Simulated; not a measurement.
# LiMnF4: one candidate structure, part 2 of 2

Where does LiMnF4 go from the start given, structure listed in a database for this formula (C2/m, No. 12)?

DFT PBEsol, scalar-relativistic, plane waves, PAW.

### Step 4. Changed: hubbard.sites [{species: Mn, l: d, u_eff: 6.0}], hubbard.double_counting fll

input.yaml reads:

```yaml
crystal:
  lattice:
    - [3.329661695, -3.1342150494, -0.0256628095]
    - [3.329661695, 3.1342150494, -0.0256628095]
    - [-0.2045405559, 0.0, 3.137794832]
  atoms:
    - { symbol: Li, position: [0.5, 0.5, 0.0] }
    - { symbol: Mn, position: [0.0, 0.0, 0.5], spin: 3.45 }
    - { symbol: F, position: [0.2906137987, 0.7093862013, 0.5] }
    - { symbol: F, position: [0.7093862013, 0.2906137987, 0.5] }
    - { symbol: F, position: [0.1931946125, 0.1931946125, 0.9586098554] }
    - { symbol: F, position: [0.8068053875, 0.8068053875, 0.0413901446] }
basis:
  ecutwfc: 420
kpoints:
  mp_grid: { grid: [6, 6, 10] }
hamiltonian:
  xc: pbesol
  hubbard: { sites: [{ species: Mn, l: d, u_eff: 6.0 }], double_counting: fll }
scf:
  occupations: { method: gaussian, width: 0.02 }
output:
  forces: true
  eigenvalues: true
  stress: true
magnetization:
  spin_polarized: true
```

Command:

```
$ dft run input.yaml --threads 1 --pin off --max-ram 2560MiB --backend cpu --events-out ev --progress --plain --runs-dir out
```

Output:

```text
Warning: RAYON_NUM_THREADS=1 ignored (pool sized by the plan → 1); use --threads N
Li: projections on atomic orbitals take those of the free atom 1s2 2s1, of charge +0.00 (hamiltonian.pseudopotentials.projection_atoms); the dataset's partial waves leave at most 8.9e-11 of an orbital's norm unspanned inside its sphere
Mn: projections on atomic orbitals take those of the free atom [Ne] 3s2 3p6 3d5 4s2, of charge +0.00 (hamiltonian.pseudopotentials.projection_atoms); the dataset's partial waves leave at most 9.0e-7 of an orbital's norm unspanned inside its sphere
F: projections on atomic orbitals take those of the free atom [He] 2s2 2p5, of charge +0.00 (hamiltonian.pseudopotentials.projection_atoms); the dataset's partial waves leave at most 1.6e-8 of an orbital's norm unspanned inside its sphere
Engine: dft, aarch64-unknown-linux-gnu
Pseudopotentials: kind: paw
Pseudopotential: Li, paw, valence charge 3, recommended cutoff 420 eV (normal), Li.paw
Pseudopotential: Mn, paw, valence charge 15, recommended cutoff 420 eV (normal), Mn.paw
Pseudopotential: F, paw, valence charge 7, recommended cutoff 420 eV (normal), F.paw
Functional definition: PBEsol
  exchange = pbesol_x
  correlation = pbesol_c
Crystal: 6 atoms, lattice volume = 65.458 Å³
Basis set: ecut = 420 eV, 1287 PW (Γ), exchange–correlation on 64×64×48 points (8 copies of the dense FFT grid, shifted against one another)
Bands: 31, of which v1, the nominal top of the filled ones, is band 23 counted from 1 (22 counted from 0)
Symmetry: 4 space group operations
Space group: C2/m (ITA 12), of the structure as read, at distance tolerance 4.0e-5 Å
Magnetic group: BNS 12.58 (UNI 65), of the structure as read, at distance tolerance 4.0e-5 Å
k-points: 110 of 360
Non-local potential: Li, projectors of the file, l = 0: 3, l = 1: 2, l = 2: 1
Non-local potential: Mn, projectors of the file, l = 0: 3, l = 1: 2, l = 2: 3, l = 3: 1
Non-local potential: F, projectors of the file, l = 0: 2, l = 1: 2, l = 2: 1
PAW form: soft (Blöchl's): semilocal exchange-correlation on the pseudo side does not see the compensation charge
PAW frozen core: Mn, regenerated for the run's functional, and the local potential with it (the file was generated under x = pbe(κ = 0.804, μ = 0.2195149727645171), c = pbe(β = 0.06672455060314922))
PAW frozen core: F, regenerated for the run's functional, and the local potential with it (the file was generated under x = pbe(κ = 0.804, μ = 0.2195149727645171), c = pbe(β = 0.06672455060314922))
PAW one-centre angular grid: Li, 110 points (default); XC on 64 Gauss nodes
PAW one-centre angular grid: Mn, 590 points (default); XC on 64 Gauss nodes
PAW one-centre angular grid: F, 110 points (default); XC on 64 Gauss nodes
Initial density: superposition of atomic densities (chi_scale 0.1, normalization cell, long waves kept (reshape's long-wave potential 0.20 eV rms))
Starting moments: Σ|m| = 3.45 μB on 1 of 6 sites
Initial wavefunctions: pseudopotential atomic-orbital guess
Functional: x = pbesol(κ = 0.804, μ = 0.12345679012345678), c = pbesol(β = 0.046)
SCF iter   1: F=—  HF=-7295.380653 eV  |F-HF|=—  |Δ(HF+E_count)|=         —  Δρ=4.40e-1 (↑2.02e-1 ↓4.40e-1)  dr2=2.81e2  dr2_m=9.24e0  M=1.956 μB ∫|m|=1.959 μB  β_m=0.30  ethr=3.10e-3  ⟨swp⟩=5.8  Hψ=28234  notcnv=0
preconditioner: auto → Kerker (q_TF=auto, 2.573 Å⁻¹)  [metal: Δε(μ)=0.000 eV  Ē_g=15.309 eV  σ=0.020 eV  W_gap=0.01  n_scr=18 (ndim 8)  ℏωp=27.5 eV  f_vac=0.000  D(μ)=14.80/eV (n_scr^D=288)]
spin=Collinear: Kerker preconditioning applied to the charge; magnetization (m = ρ↑ − ρ↓) channel mixes plain (no charge-response kernel on spin).
SCF iter   2: F=—  HF=-7275.351490 eV  |F-HF|=—  |Δ(HF+E_count)|=    2.00e1  Δρ=1.31e-1 (↑7.82e-2 ↓1.31e-1)  dr2=1.07e1  dr2_m=2.32e0  M=4.000 μB ∫|m|=4.116 μB  β_m=1.00  ethr=3.10e-3  ⟨swp⟩=4.0  Hψ=22197  notcnv=0  defer=521
preconditioner: auto → Resta (q_TF=auto, 2.573 Å⁻¹)  ε∞=3.6  [insulator: Δε(μ)=1.218 eV  Ē_g=17.205 eV  σ=0.020 eV  W_gap=1.00  n_scr=18 (ndim 8)  ℏωp=27.5 eV  f_vac=0.000  D(μ)=0.00/eV (n_scr^D=0)  ε∞_Penn≈3.6]
spin=Collinear: Resta preconditioning applied to the charge; magnetization (m = ρ↑ − ρ↓) channel mixes plain (no charge-response kernel on spin).
SCF iter   3: F=—  HF=-7273.984688 eV  |F-HF|=—  |Δ(HF+E_count)|=    1.37e0  Δρ=5.37e-2 (↑4.40e-2 ↓5.37e-2)  dr2=3.23e0  dr2_m=3.71e-2  M=4.000 μB ∫|m|=4.194 μB  β_m=1.00  ethr=3.10e-3  ⟨swp⟩=3.6  Hψ=16136  notcnv=0  defer=619
SCF iter   4: F=—  HF=-7274.546697 eV  |F-HF|=—  |Δ(HF+E_count)|=   5.62e-1  Δρ=1.75e-2 (↑1.75e-2 ↓1.39e-2)  dr2=1.86e-1  dr2_m=6.25e-2  M=4.000 μB ∫|m|=4.255 μB  β_m=0.30  ethr=3.10e-3  ⟨swp⟩=3.7  Hψ=15800  notcnv=0  defer=650
Mixer restart at iter 4: flushing history
spin-set hold released at iteration 4 (site moments contracting): the magnetisation degrees of freedom join the quasi-Newton model from the next iteration; the mixer history was flushed
SCF iter   5: F=—  HF=-7275.048396 eV  |F-HF|=—  |Δ(HF+E_count)|=   5.02e-1  Δρ=1.23e-2 (↑7.76e-3 ↓1.23e-2)  dr2=7.77e-2  dr2_m=2.81e-2  M=4.000 μB ∫|m|=4.243 μB  β_m=0.64  ethr=4.04e-4  ⟨swp⟩=2.4  Hψ=10203  notcnv=0  defer=692
SCF iter   6: F=—  HF=-7275.667975 eV  |F-HF|=—  |Δ(HF+E_count)|=   6.20e-1  Δρ=1.11e-2 (↑1.11e-2 ↓6.18e-3)  dr2=8.80e-2  dr2_m=1.13e-2  M=4.000 μB ∫|m|=4.239 μB  β_m=0.61  ethr=1.69e-4  ⟨swp⟩=3.1  Hψ=13617  notcnv=0  defer=692
SCF iter   7: F=—  HF=-7275.661936 eV  |F-HF|=—  |Δ(HF+E_count)|=   6.04e-3  Δρ=1.24e-3 (↑1.24e-3 ↓8.23e-4)  dr2=2.03e-3  dr2_m=2.86e-4  M=4.000 μB ∫|m|=4.220 μB  β_m=0.73  ethr=1.69e-4  ⟨swp⟩=3.0  Hψ=13717  notcnv=0  defer=696
SCF iter   8: F=—  HF=-7275.663576 eV  |F-HF|=—  |Δ(HF+E_count)|=   1.64e-3  Δρ=4.02e-4 (↑4.02e-4 ↓3.52e-4)  dr2=2.96e-4  dr2_m=3.51e-5  M=4.000 μB ∫|m|=4.215 μB  β_m=0.87  ethr=4.41e-6  ⟨swp⟩=2.0  Hψ=11197  notcnv=0  defer=696
SCF iter   9: F=—  HF=-7275.663890 eV  |F-HF|=—  |Δ(HF+E_count)|=   3.14e-4  Δρ=2.19e-4 (↑2.06e-4 ↓2.19e-4)  dr2=7.18e-5  dr2_m=4.72e-6  M=4.000 μB ∫|m|=4.212 μB  β_m=0.81  ethr=6.44e-7  ⟨swp⟩=2.0  Hψ=10972  notcnv=0  defer=696
SCF iter  10: F=—  HF=-7275.663887 eV  |F-HF|=—  |Δ(HF+E_count)|=   2.54e-6  Δρ=9.96e-5 (↑9.96e-5 ↓9.85e-5)  dr2=1.03e-5  dr2_m=1.93e-6  M=4.000 μB ∫|m|=4.211 μB  β_m=0.80  ethr=1.56e-7  ⟨swp⟩=2.0  Hψ=10614  notcnv=0  defer=696
SCF iter  11: F=—  HF=-7275.663888 eV  |F-HF|=—  |Δ(HF+E_count)|=   1.39e-6  Δρ=6.52e-5 (↑6.52e-5 ↓2.52e-5)  dr2=2.56e-6  dr2_m=3.98e-7  M=4.000 μB ∫|m|=4.210 μB  β_m=0.90  ethr=2.23e-8  ⟨swp⟩=2.0  Hψ=10036  notcnv=0  defer=696
SCF iter  12: F=—  HF=-7275.663889 eV  |F-HF|=—  |Δ(HF+E_count)|=   8.58e-7  Δρ=2.96e-5 (↑2.96e-5 ↓2.54e-5)  dr2=8.97e-7  dr2_m=3.02e-8  M=4.000 μB ∫|m|=4.210 μB  β_m=0.79  ethr=5.57e-9  ⟨swp⟩=2.0  Hψ=11019  notcnv=0  defer=696
SCF iter  13: F=-7275.663889 eV  HF=-7275.663889 eV  |F-HF|=1.83e-8  |Δ(HF+E_count)|=   1.68e-7  Δρ=8.42e-6 (↑8.42e-6 ↓2.83e-6)  dr2=3.38e-8  dr2_m=1.08e-8  M=4.000 μB ∫|m|=4.210 μB  ethr=2.17e-10  ⟨swp⟩=8.8  Hψ=32987  notcnv=0
SCF 1 converged in 13 iterations: F = -7275.663889 eV  dr2 = 3.38e-8
SCF converged after 13 iterations
Magnetization: 4.0000 μB (25.0000 up, 21.0000 down)
Absolute magnetization: 4.2223 μB (∫|ρ↑−ρ↓|, with the PAW one-centre terms)
Spin contamination: 0.0457 ħ² per cell (⟨S²⟩ above its minimum at these occupations)
Per-site moments (μB) at R_I (Å): [(0.0009027507687305184, 0.8406125451155996), (3.278697934703412, 0.7514480666952948), (-0.009519882152221508, 0.7514480666952948), (-0.009519882152221585, 0.7514480666952948), (0.018964597562716436, 0.7678463860341989), (0.01896459756271626, 0.7678463860341987)]
Free energy (F): -7275.663889 eV
Harris-Foulkes:  -7275.663889 eV  (|F-HF|=1.83e-8)
Internal energy: -7275.663889 eV  (E = F + TS)
E sigma→0 (E₀):  -7275.663889 eV
Fermi energy:    4.145951 eV
--- Per-component energies (eV) ---
  E_band       = -638.068467
  E_kinetic    = 1141.724987
  E_local      = -5196.298026  (includes V_loc(G=0)·N_el)
  E_nonlocal   = 507.618161
  E_hartree    = 2024.386989
  E_xc         = -435.349511
  E_vxc        = -560.936454  (∫ρ·V_xc dr)
  E_hubbard    = 2.059830  (on-site DFT+U / exact-exchange correction)
  E_vhub       = -10.478262  (the Hubbard potential's part of the band-sum identity)
  E_paw        = -2063.459648  (= ΣΔE_a)
  E_vpaw       = -568.478947  (= ΣTr[D̂ρ^β])
  E_aug_tail   = 0.008354  (compensation charges beyond the density's cutoff)
  E_ewald      = -3256.694445
  E_core_change = 0.339421  (= ΣΔE_core)
  E_smearing   = -0.000000  (= −TS)
  E_closure    = -0.000000  (closes the sum)
  Σ components = -7275.663889   (vs F -7275.663889, Δ=0.00e0)
--- Forces (eV/Å), atoms counted from 1 ---
  atom   1  Li     0.00000000     0.00000000     0.00000000
  atom   2  Mn     0.00000000     0.00000000     0.00000000
  atom   3  F      0.00000000    -0.44457502     0.00000000
  atom   4  F     -0.00000000     0.44457502    -0.00000000
  atom   5  F      0.23660050     0.00000000     0.28185424
  atom   6  F     -0.23660050     0.00000000    -0.28185424
  max |Σ_I F_I| component: 5.55e-17 eV/Å
--- Stress (GPa, compression-positive) ---
        1.327847       0.000000       1.589566
        0.000000       3.866008      -0.000000
        1.589513      -0.000000       2.567682
  P = ⅓ Tr σ = 2.5872 GPa (25.872 kbar)
--- Band table (eV; the first three rows and the last of 220) ---
  k-point 0 ↑: bands = ["-77.8369", "-46.7772", "-46.7413", "-46.4157", "-38.1754", "-18.7529", "-17.9815", "-17.8148", "-17.6690", "-3.3431", "-3.1914", "-3.1817", "-2.1597", "-1.7712", "-0.2811", "-0.0531", "0.1198", "0.2522", "1.2467", "1.3795", "1.6238", "1.6929", "1.9580", "2.1279", "2.7704", "5.8210", "9.6799", "13.7453", "14.1868", "17.2277", "17.4187"]
  k-point 1 ↑: bands = ["-77.8366", "-46.7769", "-46.7428", "-46.4171", "-38.1746", "-18.7200", "-17.9994", "-17.8218", "-17.6605", "-3.2343", "-3.1510", "-3.1373", "-2.2547", "-1.7873", "-0.4700", "-0.0254", "0.0215", "0.4988", "1.2157", "1.2911", "1.6480", "1.6613", "1.8921", "2.1014", "2.6164", "5.7890", "9.9170", "14.0066", "14.4352", "17.2657", "17.4149"]
  k-point 2 ↑: bands = ["-77.8360", "-46.7764", "-46.7469", "-46.4208", "-38.1726", "-18.6288", "-18.0458", "-17.8442", "-17.6379", "-3.0910", "-2.9900", "-2.9280", "-2.4481", "-1.8213", "-0.8920", "-0.0042", "0.1864", "0.6131", "1.0846", "1.1331", "1.5434", "1.6374", "1.7956", "2.0373", "2.2875", "5.7018", "10.5819", "14.6803", "15.1111", "17.1279", "17.3897"]
  k-point 109 ↓: bands = ["-73.5158", "-42.8600", "-42.7053", "-41.7171", "-38.1656", "-18.0782", "-18.0594", "-17.8792", "-17.6102", "-1.9572", "-1.1338", "-1.0230", "-0.9537", "-0.7728", "0.4683", "0.6386", "1.1462", "1.2298", "1.4255", "1.5788", "1.8595", "8.2540", "8.4550", "8.6460", "8.8004", "9.1133", "15.6427", "15.6645", "16.0058", "16.0434", "16.8149"]
Occupation matrices written to <dir>
```

Wall time 45 s (1 thread of Arm Neoverse V1, shared host); peak memory 0.7 GiB.

| run | ending | energy change | pressure (GPa) | gap (eV) | abs. moment (μB) | force (eV/Å) | cycles | time |
| --- | --- | --- | --- | --- | --- | --- | --- | --- |
| step 3 | converged | 0 | 0.0 | 1.15 | 4.09 | 0.00 | - | 4.8 min |
| variant | converged | +379.0 meV/atom (Hubbard term changed: no physical gain or loss) | 2.6 | 2.64 | 4.22 | 0.44 | 13 | 45 s |

Changing the Hubbard U and double counting of the Hubbard term moves the energy by +379.0 meV/atom, and the pressure goes from 0.0 to 2.6 GPa, the gap on the mesh goes from 1.15 to 2.64 eV, the absolute moment goes from 4.09 to 4.22 μB and the largest force goes from 0.00 to 0.44 eV/Å. The U term adds an energy of its own, so the shift says nothing about which run is better.

### Step 5. Results

What follows sums up all 2 parts. Changes of volume or cell count from the first structure of part 1.

Formation energies count from the elements, computed with the same settings in runs not shown here.

| quantity | value |
| --- | --- |
| cell (conventional) | a = 6.660 Å, b = 6.268 Å, c = 3.144 Å, α = 90.00°, β = 94.17°, γ = 90.00° |
| space group | C2/m (No. 12) |
| volume | 10.91 Å³/atom |
| gap on the mesh | 1.15 eV |
| formation energy from the elements | -2.590 eV/atom |
| largest moment | 3.12 μB |

In words: The space group stayed C2/m, and from the first guess the volume went from 10.63 to 10.91 Å³/atom. With -2.59 eV/atom it lies under the elements, which doesn't yet make it stable against other compounds of them.
